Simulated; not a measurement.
# AlGeH₇Si: one molecule under many settings

Aim: run AlGeH₇Si under a spread of inputs, and see what each costs and gives.

The runs use an electronic-structure code, Gaussian basis; the settings change from run to run.

### 1 The geometry

The structure was relaxed beforehand with PBE0-D4 in a triple-zeta def2 set.

SMILES `[AlH2][SiH2][GeH3]`, 10 atoms, charge 0, spin multiplicity 1.

Atoms are counted from 1 here; the program's logs count them from 0.

Bond lengths: Al1–Si2 2.445 Å, Al1–H4 1.588 Å, Al1–H5 1.588 Å, Si2–Ge3 2.388 Å, Si2–H6 1.492 Å, Si2–H7 1.492 Å, Ge3–H8 1.538 Å, Ge3–H9 1.540 Å, Ge3–H10 1.540 Å. Angles: Si2–Al1–H4 120.2°, Si2–Al1–H5 120.3°, H4–Al1–H5 119.5°, Al1–Si2–Ge3 109.6°, Al1–Si2–H6 112.7°, Al1–Si2–H7 112.7°, Ge3–Si2–H6 107.0°, Ge3–Si2–H7 107.0°, H6–Si2–H7 107.7°, Si2–Ge3–H8 111.7°, Si2–Ge3–H9 110.4°, Si2–Ge3–H10 110.4°, H8–Ge3–H9 108.3°, H8–Ge3–H10 108.3°, H9–Ge3–H10 107.7°.

### 2 PBE/def2-TZVP

This run has charge -1, multiplicity 2, high accuracy.

The input, in.yaml:

```yaml
crystal:
  periodic: [false, false, false]
  atoms:
    - {symbol: Al, position_ang: [-1.901718, 0.583324, -1.010891]}
    - {symbol: Si, position_ang: [0.470601, 0.777490, -0.451387]}
    - {symbol: Ge, position_ang: [1.083625, -0.974993, 1.050595]}
    - {symbol: H, position_ang: [-2.362442, -0.312974, -2.238127]}
    - {symbol: H, position_ang: [-2.997199, 1.296853, -0.109702]}
    - {symbol: H, position_ang: [0.798366, 2.065865, 0.225480]}
    - {symbol: H, position_ang: [1.355003, 0.656003, -1.646583]}
    - {symbol: H, position_ang: [2.569370, -0.896347, 1.441221]}
    - {symbol: H, position_ang: [0.241424, -0.897562, 2.337256]}
    - {symbol: H, position_ang: [0.825969, -2.348957, 0.405137]}
basis:
  gaussian: {orbitals: def2-TZVP}
total_charge: -1
magnetization: {spin_polarized: true, initial_magnetization: 1}
hamiltonian: {xc: {name: PBE}}
accuracy: high
output: {forces: true}
```

The run is started by

```sh
dft run in.yaml --threads 2 --pin off --events-out ev --progress --plain --max-ram 4352MiB
```

The program printed, cut to the lines that bear on the results:

```text
Functional definition: PBE
  name "PBE"
  cite "Perdew, Burke & Ernzerhof, Phys. Rev. Lett. 77, 3865 (1996) doi:10.1103/PhysRevLett.77.3865"
  parent pbe
[...]
2991 factors; integrals over basis functions are off by at most 4.5e-9 eV
[...]
mean field -71090.55469238 eV, -2612.5296980362 hartree, gradient 3.4e-8 eV, S^2 0.754538; 0 other end points of the search recorded, 0 dependent functions left out
[...]
reference -71090.55469702 eV, -2612.5296982068 hartree; 34, 33 occupied and 130, 131 virtual orbitals, 2991 factors
Total energy: -71090.55469702 eV, -2612.5296982068 hartree
Atom 0 at    -1.901718     0.583324    -1.010891 Å, force     0.307477     0.178394    -0.045398 eV/Å
Atom 1 at     0.470601     0.777490    -0.451387 Å, force    -1.106412    -0.165733    -0.204047 eV/Å
Atom 2 at     1.083625    -0.974993     1.050595 Å, force    -0.068392     0.545634    -0.430462 eV/Å
Atom 3 at    -2.362442    -0.312974    -2.238127 Å, force    -0.096031    -0.253792    -0.287870 eV/Å
Atom 4 at    -2.997199     1.296853    -0.109702 Å, force    -0.258616     0.157424     0.256760 eV/Å
Atom 5 at     0.798366     2.065865     0.225480 Å, force     0.298900     0.200085     0.203281 eV/Å
Atom 6 at     1.355003     0.656003    -1.646583 Å, force     0.395056    -0.041120    -0.116886 eV/Å
Atom 7 at     2.569370    -0.896347     1.441221 Å, force     0.608120    -0.261235     0.379330 eV/Å
Atom 8 at     0.241424    -0.897562     2.337256 Å, force    -0.083507    -0.070994     0.266765 eV/Å
Atom 9 at     0.825969    -2.348957     0.405137 Å, force     0.003404    -0.288664    -0.021473 eV/Å
Dipole moment:     1.223834    -0.515748     0.752686 e Å
```

Wall time 16 s (2 threads of Arm Neoverse V2, shared host); peak memory 0.69 GiB.

Largest force 1.137 eV/Å, ⟨S²⟩ 0.755.

### 3 r2SCAN50/def2-mTZVP

This run has charge +1, multiplicity 2, atoms shaken by 0.15 Å, D3(BJ) dispersion.

The input, in.yaml:

```yaml
crystal:
  periodic: [false, false, false]
  atoms:
    - {symbol: Al, position_ang: [-1.780359, 0.714662, -0.938689]}
    - {symbol: Si, position_ang: [0.261549, 0.785621, -0.251238]}
    - {symbol: Ge, position_ang: [1.033049, -0.805014, 1.055338]}
    - {symbol: H, position_ang: [-2.670719, -0.224933, -2.383869]}
    - {symbol: H, position_ang: [-2.977672, 1.459705, -0.168623]}
    - {symbol: H, position_ang: [0.807460, 2.077839, 0.147070]}
    - {symbol: H, position_ang: [1.451702, 0.490830, -1.479045]}
    - {symbol: H, position_ang: [2.715999, -0.754689, 1.289614]}
    - {symbol: H, position_ang: [0.027921, -0.891933, 2.354516]}
    - {symbol: H, position_ang: [0.949780, -2.270976, 0.289723]}
basis:
  gaussian: {orbitals: def2-mTZVP}
total_charge: 1
magnetization: {spin_polarized: true, initial_magnetization: 1}
hamiltonian: {xc: {name: r2SCAN50}, dispersion: d3bj}
output: {forces: true}
```

Launched as before.

The program printed, cut to the lines that bear on the results:

```text
Warning: the engine holds no damping parameters fitted to this dispersion correction and functional, so the run takes those fitted to r2scan50 beside the three-body term, which d3bj leaves out (hamiltonian.dispersion, under Limitations)
Functional definition: r2SCAN50
  name "r2SCAN50"
  cite "Bursch, Neugebauer, Ehlert & Grimme, J. Chem. Phys. 156, 134105 (2022) doi:10.1063/5.0086040"
  cite "Furness, Kaplan, Ning, Perdew & Sun, J. Phys. Chem. Lett. 11, 8208 (2020) doi:10.1021/acs.jpclett.0c02405"
  cite "Furness, Kaplan, Ning, Perdew & Sun, J. Phys. Chem. Lett. 11, 9248 (2020) doi:10.1021/acs.jpclett.0c03077"
  parent r2scan
[...]
970 factors; integrals over basis functions are off by at most 9.8e-4 eV
[...]
mean field -71090.56858489 eV, -2612.5302085765 hartree, gradient 2.0e-6 eV, S^2 0.786999; 4 other end points of the search recorded, 0 dependent functions left out
[...]
reference -71090.56859618 eV, -2612.5302089916 hartree; 33, 32 occupied and 68, 69 virtual orbitals, 970 factors
Total energy: -71090.66015229 eV, -2612.5335736166 hartree
Atom 0 at    -1.780359     0.714662    -0.938689 Å, force    -3.885274     0.535701    -0.456535 eV/Å
Atom 1 at     0.261549     0.785621    -0.251238 Å, force     5.544978     0.893087    -2.776877 eV/Å
Atom 2 at     1.033049    -0.805014     1.055338 Å, force     1.767876    -4.452456     2.411330 eV/Å
Atom 3 at    -2.670719    -0.224933    -2.383869 Å, force     0.348896     0.268885     0.343161 eV/Å
Atom 4 at    -2.977672     1.459705    -0.168623 Å, force    -0.068580    -0.462771    -0.564405 eV/Å
Atom 5 at     0.807460     2.077839     0.147070 Å, force    -0.525928     0.694219     0.063392 eV/Å
Atom 6 at     1.451702     0.490830    -1.479045 Å, force    -1.884627     0.304334     1.514898 eV/Å
Atom 7 at     2.715999    -0.754689     1.289614 Å, force    -2.352904     0.432228    -0.120160 eV/Å
Atom 8 at     0.027921    -0.891933     2.354516 Å, force     1.282085     0.115869    -1.146194 eV/Å
Atom 9 at     0.949780    -2.270976     0.289723 Å, force    -0.226522     1.670904     0.731391 eV/Å
Dipole moment:    -1.306384     0.441172    -1.056261 e Å
```

Wall time 19 s (2 threads of Arm Neoverse V2, shared host); peak memory 0.36 GiB.

Largest force 6.265 eV/Å, ⟨S²⟩ 0.787.

### 4 rPW86-PBE/STO-3G

This run has multiplicity 3, atoms shaken by 0.03 Å, D3(BJ) dispersion, the search for lower states set to light.

The input, in.yaml:

```yaml
crystal:
  periodic: [false, false, false]
  atoms:
    - {symbol: Al, position_ang: [-1.890427, 0.572253, -0.935436]}
    - {symbol: Si, position_ang: [0.484278, 0.770044, -0.416973]}
    - {symbol: Ge, position_ang: [1.075147, -0.970265, 1.072271]}
    - {symbol: H, position_ang: [-2.348000, -0.348250, -2.219139]}
    - {symbol: H, position_ang: [-3.006605, 1.292656, -0.112842]}
    - {symbol: H, position_ang: [0.861199, 2.076529, 0.200072]}
    - {symbol: H, position_ang: [1.348573, 0.679941, -1.606114]}
    - {symbol: H, position_ang: [2.598606, -0.894426, 1.447522]}
    - {symbol: H, position_ang: [0.232234, -0.878840, 2.262089]}
    - {symbol: H, position_ang: [0.883394, -2.342924, 0.362795]}
basis:
  gaussian: {orbitals: STO-3G}
magnetization: {spin_polarized: true, initial_magnetization: 2}
hamiltonian: {xc: {name: rPW86-PBE}, dispersion: d3bj}
scf: {lower_state_search: light}
output: {forces: true}
```

Same command.

The program printed, cut to the lines that bear on the results:

```text
Functional definition: rPW86-PBE
  name "rPW86-PBE"
  cite "Murray, Lee & Langreth, J. Chem. Theory Comput. 5, 2754 (2009) doi:10.1021/ct900365q"
  cite "Perdew, Burke & Ernzerhof, Phys. Rev. Lett. 77, 3865 (1996) doi:10.1103/PhysRevLett.77.3865"
  parent pbe
[...]
463 factors; integrals over basis functions are off by at most 8.8e-5 eV
[...]
mean field -70313.70537101 eV, -2583.9810120435 hartree, gradient 2.0e-5 eV, S^2 2.001543; 5 other end points of the search recorded, 0 dependent functions left out
[...]
reference -70313.70546286 eV, -2583.9810154189 hartree; 34, 32 occupied and 9, 11 virtual orbitals, 463 factors
Total energy: -70313.91500633 eV, -2583.9887159993 hartree
Atom 0 at    -1.890427     0.572253    -0.935436 Å, force    -0.732288    -0.057561    -0.975281 eV/Å
Atom 1 at     0.484278     0.770044    -0.416973 Å, force    -0.975733     0.326589    -0.354475 eV/Å
Atom 2 at     1.075147    -0.970265     1.072271 Å, force     1.483368    -1.270110     0.134629 eV/Å
Atom 3 at    -2.348000    -0.348250    -2.219139 Å, force     1.129082     0.684995     1.195309 eV/Å
Atom 4 at    -3.006605     1.292656    -0.112842 Å, force     1.016627    -0.222542     0.015125 eV/Å
Atom 5 at     0.861199     2.076529     0.200072 Å, force    -0.436066    -0.573482    -0.096903 eV/Å
Atom 6 at     1.348573     0.679941    -1.606114 Å, force    -0.268595    -0.190276     0.095421 eV/Å
Atom 7 at     2.598606    -0.894426     1.447522 Å, force    -2.252666    -0.332028    -0.306672 eV/Å
Atom 8 at     0.232234    -0.878840     2.262089 Å, force     0.801190    -0.292395    -0.877537 eV/Å
Atom 9 at     0.883394    -2.342924     0.362795 Å, force     0.235081     1.926810     1.170383 eV/Å
Dipole moment:     0.457865    -0.094219     0.188391 e Å
```

Wall time 6 s (2 threads of Arm Neoverse V2, shared host).

Largest force 2.298 eV/Å, dipole 2.42 D, ⟨S²⟩ 2.002.

### 5 B97M-V/cc-pVTZ-DK

Options: charge +1, multiplicity 2, atoms shaken by 0.08 Å, high accuracy.

The input, in.yaml:

```yaml
crystal:
  periodic: [false, false, false]
  atoms:
    - {symbol: Al, position_ang: [-1.890427, 0.628481, -0.906255]}
    - {symbol: Si, position_ang: [0.426016, 0.771788, -0.542088]}
    - {symbol: Ge, position_ang: [1.014621, -0.832982, 1.086096]}
    - {symbol: H, position_ang: [-2.348089, -0.228941, -2.219201]}
    - {symbol: H, position_ang: [-3.010943, 1.299591, -0.029309]}
    - {symbol: H, position_ang: [0.740045, 2.083716, 0.170123]}
    - {symbol: H, position_ang: [1.355724, 0.634414, -1.536963]}
    - {symbol: H, position_ang: [2.382843, -0.817962, 1.405342]}
    - {symbol: H, position_ang: [0.247719, -1.016205, 2.338627]}
    - {symbol: H, position_ang: [0.815959, -2.380894, 0.323256]}
basis:
  gaussian: {orbitals: cc-pVTZ-DK}
total_charge: 1
magnetization: {spin_polarized: true, initial_magnetization: 1}
hamiltonian: {xc: {name: B97M-V}}
accuracy: high
output: {forces: true}
```

Same command.

The program printed, cut to the lines that bear on the results:

```text
Functional definition: B97M-V
  name "B97M-V"
  cite "Mardirossian & Head-Gordon, J. Chem. Phys. 142, 074111 (2015) doi:10.1063/1.4907719"
  cite "Becke, J. Chem. Phys. 107, 8554 (1997) doi:10.1063/1.475007"
  cite "Vydrov & Van Voorhis, J. Chem. Phys. 133, 244103 (2010) doi:10.1063/1.3521275"
  # Of w^i u^j: cxij and so on, Table III.
[...]
  gx(w, u) = cx00 + cx01*u + cx02*u^2 + (cx10 + cx11*u)*w
  gss(w, u) = css00 + css02*u^2 + css10*w + (css32*w^3 + css42*w^4)*u^2
  gos(w, u) = cos00 + cos01*u + cos03*u^3 + cos10*w + cos32*w^3*u^2
[...]
      + integral(e_c_pw_mod_opposite_spin*gos(b97_w_opposite, b97_u_opposite)) + vv10(b, c)
3614 factors; integrals over basis functions are off by at most 4.4e-9 eV
[...]
mean field -71701.58045155 eV, -2634.9844805176 hartree, gradient 2.6e-8 eV, S^2 0.754899; 8 other end points of the search recorded, 0 dependent functions left out
[...]
Relativity: scalar
Atom 0 at    -1.890427     0.628481    -0.906255 Å, force    -2.560564    -0.380974    -0.371847 eV/Å
Atom 1 at     0.426016     0.771788    -0.542088 Å, force     0.715433     1.677070     1.974883 eV/Å
Atom 2 at     1.014621    -0.832982     1.086096 Å, force    -2.273103    -3.941577    -0.693783 eV/Å
Atom 3 at    -2.348089    -0.228941    -2.219201 Å, force     0.579587     0.118257     0.140629 eV/Å
Atom 4 at    -3.010943     1.299591    -0.029309 Å, force     0.422104     0.051841     0.161418 eV/Å
Atom 5 at     0.740045     2.083716     0.170123 Å, force    -0.325168    -0.321776    -0.407392 eV/Å
Atom 6 at     1.355724     0.634414    -1.536963 Å, force     1.424559    -0.329934    -2.065016 eV/Å
Atom 7 at     2.382843    -0.817962     1.405342 Å, force     2.638906     0.816921     0.297598 eV/Å
Atom 8 at     0.247719    -1.016205     2.338627 Å, force    -0.634681     0.376191     0.474114 eV/Å
Atom 9 at     0.815959    -2.380894     0.323256 Å, force     0.012926     1.933981     0.489395 eV/Å
Dipole moment:    -0.443631     0.406969    -0.478483 e Å
```

It took 2.5 min on 2 threads of Arm Neoverse V2, shared host; peak memory 2 GiB.

Largest force 4.603 eV/Å, ⟨S²⟩ 0.755.

(Continued in part 2 of 2.)
